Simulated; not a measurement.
# CaCl2: a jump into a vacancy on the Ca sites

The task, for CaCl2: estimate the barrier for vacancy migration on the Ca sites.

Program: an electronic-structure code. Level of theory: DFT PBEsol, scalar-relativistic, plane waves, PAW. These are calculated values, not measurements.

1 further run of the same task is left out (set aside as unsound or not needed).

**1. The system as given**

The structure is orthorhombic, space group Immm (No. 71). The conventional cell has a = 8.971 Å, b = 8.971 Å, c = 16.543 Å, α = 90.00°, β = 90.00°, γ = 90.00°. Ca (site symmetry mm2) is surrounded by 6 Cl at 2.72 Å. Ca (site symmetry mmm) is surrounded by 6 Cl at 2.72 Å. Around Cl (site symmetry m) lie 2 Ca at 2.72 Å. Around Cl (site symmetry m) lie 3 Ca at 2.72 Å. Around Cl (site symmetry 2mm) lie 2 Ca at 2.72 Å. Only part of the 9 independent sites is listed.

The input asks for a charge of -2 e on the cell.

As a file:

```cif
data_structure
_symmetry_space_group_name_H-M 'P 1'
_symmetry_Int_Tables_number 1
_cell_length_a 8.9708
_cell_length_b 8.9708
_cell_length_c 10.4236
_cell_angle_alpha 115.487
_cell_angle_beta 115.487
_cell_angle_gamma 90.000
_cell_volume 665.63
loop_
_atom_site_label
_atom_site_type_symbol
_atom_site_fract_x
_atom_site_fract_y
_atom_site_fract_z
_atom_site_occupancy
Ca1 Ca 0.37500 0.87500 0.75000 1
Ca2 Ca 0.12500 0.62500 0.25000 1
Ca3 Ca 0.87500 0.37500 0.75000 1
Ca4 Ca 0.00000 0.00000 0.00000 1
Ca5 Ca 0.75000 0.75000 0.50000 1
Ca6 Ca 0.50000 0.50000 0.00000 1
Ca7 Ca 0.25000 0.25000 0.50000 1
Cl1 Cl 0.50000 0.80337 0.00000 1
Cl2 Cl 0.25000 0.55337 0.50000 1
Cl3 Cl 0.00000 0.30337 0.00000 1
Cl4 Cl 0.75000 0.05337 0.50000 1
Cl5 Cl 0.92837 0.12500 0.25000 1
Cl6 Cl 0.67837 0.87500 0.75000 1
Cl7 Cl 0.42837 0.62500 0.25000 1
Cl8 Cl 0.17837 0.37500 0.75000 1
Cl9 Cl 0.50000 0.19663 0.00000 1
Cl10 Cl 0.25000 0.94663 0.50000 1
Cl11 Cl 0.00000 0.69663 0.00000 1
Cl12 Cl 0.75000 0.44663 0.50000 1
Cl13 Cl 0.32163 0.12500 0.25000 1
Cl14 Cl 0.07163 0.87500 0.75000 1
Cl15 Cl 0.82163 0.62500 0.25000 1
Cl16 Cl 0.57163 0.37500 0.75000 1
```

It goes back to an entry of the Materials Project, which need not be the stable form.

It is built from the cell relaxed beforehand with the same method (27.73 Å³/atom).

**2. Setting up the jump**

The supercell lacks one Ca atom, at fractional position (0.625, 0.125, 0.250), and holds 23 atoms and a charge of -2 e on a uniform background. Atom 1 (Ca), 4.14 Å away, is to jump into the empty site. The cell is fixed.

**3. Relaxing around the vacancy**

File input.yaml:

```yaml
crystal:
  lattice:
    - [6.3433174835, -6.3433174835, 0.0]
    - [-6.3433174835, -6.3433174835, 0.0]
    - [0.0, 6.3433174835, -8.2712634154]
  atoms:
    - { symbol: Ca, position: [0.375, 0.875, 0.75] }
    - { symbol: Ca, position: [0.125, 0.625, 0.25] }
    - { symbol: Ca, position: [0.875, 0.375, 0.75] }
    - { symbol: Ca, position: [0.0, 1.0, 0.0] }
    - { symbol: Ca, position: [0.75, 0.75, 0.5] }
    - { symbol: Ca, position: [0.5, 0.5, 0.0] }
    - { symbol: Ca, position: [0.25, 0.25, 0.5] }
    - { symbol: Cl, position: [0.5, 0.8033667989, 0.0] }
    - { symbol: Cl, position: [0.25, 0.5533667989, 0.5] }
    - { symbol: Cl, position: [0.0, 0.3033667989, 0.0] }
    - { symbol: Cl, position: [0.75, 0.0533667989, 0.5] }
    - { symbol: Cl, position: [0.9283667989, 0.125, 0.25] }
    - { symbol: Cl, position: [0.6783667989, 0.875, 0.75] }
    - { symbol: Cl, position: [0.4283667989, 0.625, 0.25] }
    - { symbol: Cl, position: [0.1783667989, 0.375, 0.75] }
    - { symbol: Cl, position: [0.5, 0.1966332011, 0.0] }
    - { symbol: Cl, position: [0.25, 0.9466332011, 0.5] }
    - { symbol: Cl, position: [0.0, 0.6966332011, 0.0] }
    - { symbol: Cl, position: [0.75, 0.4466332011, 0.5] }
    - { symbol: Cl, position: [0.3216332011, 0.125, 0.25] }
    - { symbol: Cl, position: [0.0716332011, 0.875, 0.75] }
    - { symbol: Cl, position: [0.8216332011, 0.625, 0.25] }
    - { symbol: Cl, position: [0.5716332011, 0.375, 0.75] }
total_charge: -2
basis:
  ecutwfc: 420
kpoints:
  mp_grid: { grid: [4, 4, 4] }
hamiltonian:
  xc: pbesol
scf:
  occupations: { method: gaussian, width: 0.05 }
output:
  forces: true
  stress: true
  eigenvalues: true
  write_density: true
  write_potential: true
  elf: true
  volumetric_format: npy
relax:
  adjacent_minimum: "off"
  f_tol: 0.02
  max_steps: 50
```

The run is started by

```console
dft run input.yaml --threads 4 --pin off --max-ram 9216MiB --backend cpu --events-out ev --progress --plain --runs-dir out
```

The log of the run, cut to the lines that bear on the results:

```text
Warning: output.stress: scf.convergence.dr2_threshold = 1e-7 eV (the SCF's general default) is looser than the 2.3e-9 eV advised for a printed stress (1e-10 eV for each atom of the cell: 23). What an SCF threshold leaves in a stress goes as its square root, and in the free energy as the [...]
Warning: RAYON_NUM_THREADS=4 ignored (pool sized by the plan → 4); use --threads N
[...]
Pseudopotentials: kind: paw
Pseudopotential: Ca, paw, valence charge 10, recommended cutoff 420 eV (normal), Ca.paw
Pseudopotential: Cl, paw, valence charge 7, recommended cutoff 420 eV (normal), Cl.paw
Functional definition: PBEsol
[...]
Crystal: 23 atoms, lattice volume = 665.633 Å³
Basis set: ecut = 420 eV, 13039 PW (Γ), exchange–correlation on 120×120×144 points (8 copies of the dense FFT grid, shifted against one another)
[...]
    - { symbol: Cl, position: [0.9292999133931017, 0.12500000000000006, 0.25] }
    - { symbol: Cl, position: [0.6823750326549307, 0.8788654058172365, 0.757730811634473] }
    - { symbol: Cl, position: [0.4270872090666373, 0.625, 0.25] }
    - { symbol: Cl, position: [0.17464422102045787, 0.37113459418276346, 0.7422691883655269] }
    - { symbol: Cl, position: [0.4925380264776617, 0.20117417503662294, -0.014923947044676394] }
    - { symbol: Cl, position: [0.25102891034454977, 0.9439473798154838, 0.5020578206890994] }
    - { symbol: Cl, position: [-0.0010289103445497083, 0.6918895591263844, -0.0020578206890994166] }
    - { symbol: Cl, position: [0.7574619735223381, 0.4660981220812993, 0.5149239470446765] }
    - { symbol: Cl, position: [0.3207000866068983, 0.12499999999999999, 0.25] }
    - { symbol: Cl, position: [0.07535577897954215, 0.8788654058172365, 0.757730811634473] }
    - { symbol: Cl, position: [0.8229127909333626, 0.6249999999999998, 0.25] }
    - { symbol: Cl, position: [0.5676249673450693, 0.3711345941827635, 0.7422691883655269] }
```

Run time: 94 s. Hardware: 4 threads of Intel Xeon Platinum 8488C (Sapphire Rapids), shared host; peak memory 2.3 GiB.

Relaxation path:

```
step  E - E(step 1) (eV/cell)  largest force component (eV/Å)
   1                   0.0000                          0.9215
   2                  -0.3856                          0.1711
   3                  -0.4110                          0.0582
   4                  -0.4127                          0.0270
   5                  -0.4130                          0.0034
```

Step 1 is the start.

Density in a lattice plane of the grid's cell (edges 8.97 and 8.97 Å, at 0.250 of the third edge), which holds Ca and Cl.

Ten even steps from '0' (0.00 e/Å³) to '9' (6.14 e/Å³):
```
000000000000000000000000
000000000000000000000000
000000000000000000000000
000000000000000000000000
000000000000000000000000
002320000122100000122100
027972001212200000221210
027972001212200000221210
002320000122100000122100
000000000000000000000000
000000000000000000000000
000000000000000000000000
000000000000000000000000
000000000000000000000000
000000000000000000000000
100000122100000000000122
200000221210000000001212
200000221210000000001212
100000122100000000000122
000000000000000000000000
```
Columns run along the first of these edges and rows up along the second, over one cell in 24 and 20 even steps from the bottom left corner. Atoms in the plane (fractional): Ca at (0.12, 0.62), Cl at (0.93, 0.13), Cl at (0.43, 0.62), Cl at (0.32, 0.12), Cl at (0.82, 0.62).

ELF in the same plane.

Ten even steps from ' ' (0.00) to '@' (0.89):
```
::        ..::==++==..                  ::==++==
                                                
                                                
                ..==++==::          ::==++==..  
    ..::..    ::##%%@@%%##==..    ==##%%@@%%**::
  ==%%@@%%==  ++@@@@@@@@@@##::  ::##@@@@@@@@@@++
  %%@@%%@@%%..++@@@@++##@@%%==  ==%%@@##++%%@@**
  %%@@%%@@%%..**@@%%++##@@%%==  ==%%@@##++%%@@**
  ==%%@@%%==  ++@@@@@@@@@@##::  ::##@@@@@@@@@@++
    ..::..    ::##%%@@%%##==      ==##%%@@%%**::
                ..==++==::          ::======..  
                                                
                                                
::..      ..::==++==::                  ..==++==
##++..  ..++##%%@@%%##--              --##%%@@%%
@@%%--  --%%@@@@@@@@@@##::          ::##@@@@@@@@
@@@@==..==%%@@**++@@@@%%==          ==%%@@@@++**
@@@@==..==%%@@**++@@@@%%==          ==%%@@@@++**
@@%%--  --%%@@@@@@@@@@**::          ::**@@@@@@@@
%%++..  ..++##%%@@%%##--              --##%%@@%%
```
Columns run along the first of these edges and rows up along the second, over one cell in 24 and 20 even steps from the bottom left corner. Atoms in the plane (fractional): Ca at (0.12, 0.62), Cl at (0.93, 0.13), Cl at (0.43, 0.62), Cl at (0.32, 0.12), Cl at (0.82, 0.62).

Both are smooth fields of the valence electrons: close to the nuclei they are not physical.

Maxima of ELF outside the ion cores: 0.89 in the shell around Cl, 0.8 Å from Cl.

**4. The atom set half-way, relaxed in that symmetry**

input.yaml, as its differences from that of step 3:

```diff
@@ -6,3 +6,3 @@
   atoms:
-    - { symbol: Ca, position: [0.375, 0.875, 0.75] }
+    - { symbol: Ca, position: [0.5, 1.0, 1.0] }
     - { symbol: Ca, position: [0.125, 0.625, 0.25] }
@@ -42,6 +42,2 @@
   eigenvalues: true
-  write_density: true
-  write_potential: true
-  elf: true
-  volumetric_format: npy
 relax:
@@ -49,2 +45,3 @@
   f_tol: 0.02
-  max_steps: 50
+  max_steps: 60
+  escape_saddle: false
```

The run is started by

```console
dft run input.yaml --threads 4 --pin off --max-ram 9216MiB --backend cpu --events-out ev --progress --plain --runs-dir out
```

The log of the run, cut to the lines that bear on the results:

```text
Warning: output.stress: scf.convergence.dr2_threshold = 1e-7 eV (the SCF's general default) is looser than the 2.3e-9 eV advised for a printed stress (1e-10 eV for each atom of the cell: 23). What an SCF threshold leaves in a stress goes as its square root, and in the free energy as the [...]
Warning: RAYON_NUM_THREADS=4 ignored (pool sized by the plan → 4); use --threads N
[...]
[... 3 set-up lines as earlier in the session ...]
[...]
    - { symbol: Cl, position: [0.5, 0.2487263293299414, -2.2796626112972573e-21] }
    - { symbol: Cl, position: [0.24169323799958808, 0.9496796863170603, 0.48338647599917595] }
    - { symbol: Cl, position: [-1.1398313056482331e-21, 0.6927227928574651, -2.2796626112964662e-21] }
    - { symbol: Cl, position: [0.7583067620004118, 0.4662932103178842, 0.5166135240008239] }
    - { symbol: Cl, position: [0.32720521719103857, 0.11174021248090807, 0.22348042496181617] }
    - { symbol: Cl, position: [0.10372479222922248, 0.888259787519092, 0.7765195750381839] }
    - { symbol: Cl, position: [0.8256038435390092, 0.630634808258346, 0.26126961651669217] }
    - { symbol: Cl, position: [0.5643342270223172, 0.36936519174165383, 0.7387303834833077] }
```

Wall time 1.8 min (4 threads of Intel Xeon Platinum 8488C (Sapphire Rapids), shared host); peak memory 2.3 GiB.

Step by step:

```
step  energy from step 1 (eV/cell)  largest force component (eV/Å)
   1                        0.0000                         16.9564
   2                       -6.8352                          8.1565
   3                       -9.6806                          1.8885
   4                      -10.1829                          0.3703
   5                      -10.2306                          0.0571
   6                      -10.2329                          0.0083
```

Step 1 is the start.

**5. Relaxing the state after the jump**

input.yaml, as its differences from that of step 4:

```diff
@@ -6,3 +6,3 @@
   atoms:
-    - { symbol: Ca, position: [0.5, 1.0, 1.0] }
+    - { symbol: Ca, position: [0.625, 1.125, 1.25] }
     - { symbol: Ca, position: [0.125, 0.625, 0.25] }
@@ -42,2 +42,6 @@
   eigenvalues: true
+  write_density: true
+  write_potential: true
+  elf: true
+  volumetric_format: npy
 relax:
@@ -45,3 +49,2 @@
   f_tol: 0.02
-  max_steps: 60
-  escape_saddle: false
+  max_steps: 50
```

The run is started by

```console
dft run input.yaml --threads 4 --pin off --max-ram 9216MiB --backend cpu --events-out ev --progress --plain --runs-dir out
```

The log of the run, cut to the lines that bear on the results:

```text
Warning: output.stress: scf.convergence.dr2_threshold = 1e-7 eV (the SCF's general default) is looser than the 2.3e-9 eV advised for a printed stress (1e-10 eV for each atom of the cell: 23). What an SCF threshold leaves in a stress goes as its square root, and in the free energy as the [...]
Warning: RAYON_NUM_THREADS=4 ignored (pool sized by the plan → 4); use --threads N
[...]
[... 3 set-up lines as earlier in the session ...]
[...]
    - { symbol: Cl, position: [0.5074627430626638, 0.2160984764054997, 0.014925486125327568] }
    - { symbol: Cl, position: [0.24253725693733624, 0.9511729902801721, 0.4850745138746724] }
    - { symbol: Cl, position: [0.0010286859453455116, 0.6939474629214717, 0.0020573718906910232] }
    - { symbol: Cl, position: [0.7489713140546543, 0.44189009103078053, 0.49794262810930895] }
    - { symbol: Cl, position: [0.3176247831535971, 0.1211343578978802, 0.24226871579576043] }
    - { symbol: Cl, position: [0.07069970761437822, 0.875, 0.75] }
    - { symbol: Cl, position: [0.8253560673578366, 0.6288656421021197, 0.2577312842042395] }
    - { symbol: Cl, position: [0.572912445256254, 0.375, 0.75] }
```

Wall time 96 s (4 threads of Intel Xeon Platinum 8488C (Sapphire Rapids), shared host); peak memory 2.3 GiB.

Relaxation path:

```csv
step,energy from step 1 (eV/cell),largest force component (eV/Å)
1,0.0000,0.9215
2,-0.3856,0.1711
3,-0.4110,0.0582
4,-0.4127,0.0270
5,-0.4130,0.0034
```

Step 1 is the start.

Density in a lattice plane of the grid's cell (edges 8.97 and 8.97 Å, at 0.002 of the third edge), which holds Ca and Cl.

Ten even steps from '0' (0.01 e/Å³) to '9' (6.67 e/Å³):
```
641000000000000000000013
100000000000000000000000
000000000012221000000000
100000000012021000000000
221000000012221000000012
021000000001110000000012
221000000000000000000012
110000000000100000000001
000000000014641000000000
000000000027972000000000
000000000014641000000000
110000000000000000000001
221000000000000000000012
021000000001110000000012
221000000012221000000012
000000000012021000000000
000000000012221000000000
100000000000000000000000
641000000000000000000014
972000000000000000000027
```
Columns run along the first of these edges and rows up along the second, over one cell in 24 and 20 even steps from the bottom left corner. Atoms in the plane (fractional): Ca at (0.50, 0.50), Cl at (0.51, 0.80), Cl at (0.00, 0.31), Cl at (0.51, 0.22), Cl at (0.00, 0.69).

ELF in the same plane.

Ten even steps from ' ' (0.01) to '@' (0.87):
```
@@@@##..            ::======--..          ..##@@
++==..          ..++%%@@@@@@%%++..          ..==
::::..          ==%%@@@@@@@@@@%%==          ..::
@@@@%%**..      **@@@@##--##@@@@**..    ..++%%@@
%%@@@@%%==      ++%%@@@@##@@@@%%++      ==%%@@@@
::##@@@@**..    ::##@@@@@@@@@@##--      ++@@@@##
##@@@@%%==        ..::------::..        ==%%@@@@
@@@@%%**..            ==++==..          ..**%%@@
++++==..            ##@@@@@@##..          ..--++
                  ::%%@@%%@@@@::                
**++==..            ##@@@@@@##            ..==++
@@@@@@**::            --++--            ..**%%@@
##@@@@%%++        ..----==----..        ==%%@@@@
::##@@@@**..    ::##@@@@@@@@@@##--      ++@@@@##
@@@@@@%%==      ++%%@@@@##@@@@@@++      ==%%@@@@
@@@@%%++..      **@@@@##--##@@@@**..    ..++%%@@
::::..          ==%%@@@@@@@@@@%%==          ..::
**==..          ..++%%@@@@@@%%++..          ..==
@@@@##..            ::======::            ..##@@
%%@@@@::                                  ::%%@@
```
Columns run along the first of these edges and rows up along the second, over one cell in 24 and 20 even steps from the bottom left corner. Atoms in the plane (fractional): Ca at (0.50, 0.50), Cl at (0.51, 0.80), Cl at (0.00, 0.31), Cl at (0.51, 0.22), Cl at (0.00, 0.69).

Both are smooth fields of the valence electrons: close to the nuclei they are not physical.

Maxima of ELF outside the ion cores: 0.89 in the shell around Cl, 0.8 Å from Cl.

(Part 1 of 3 ends here.)
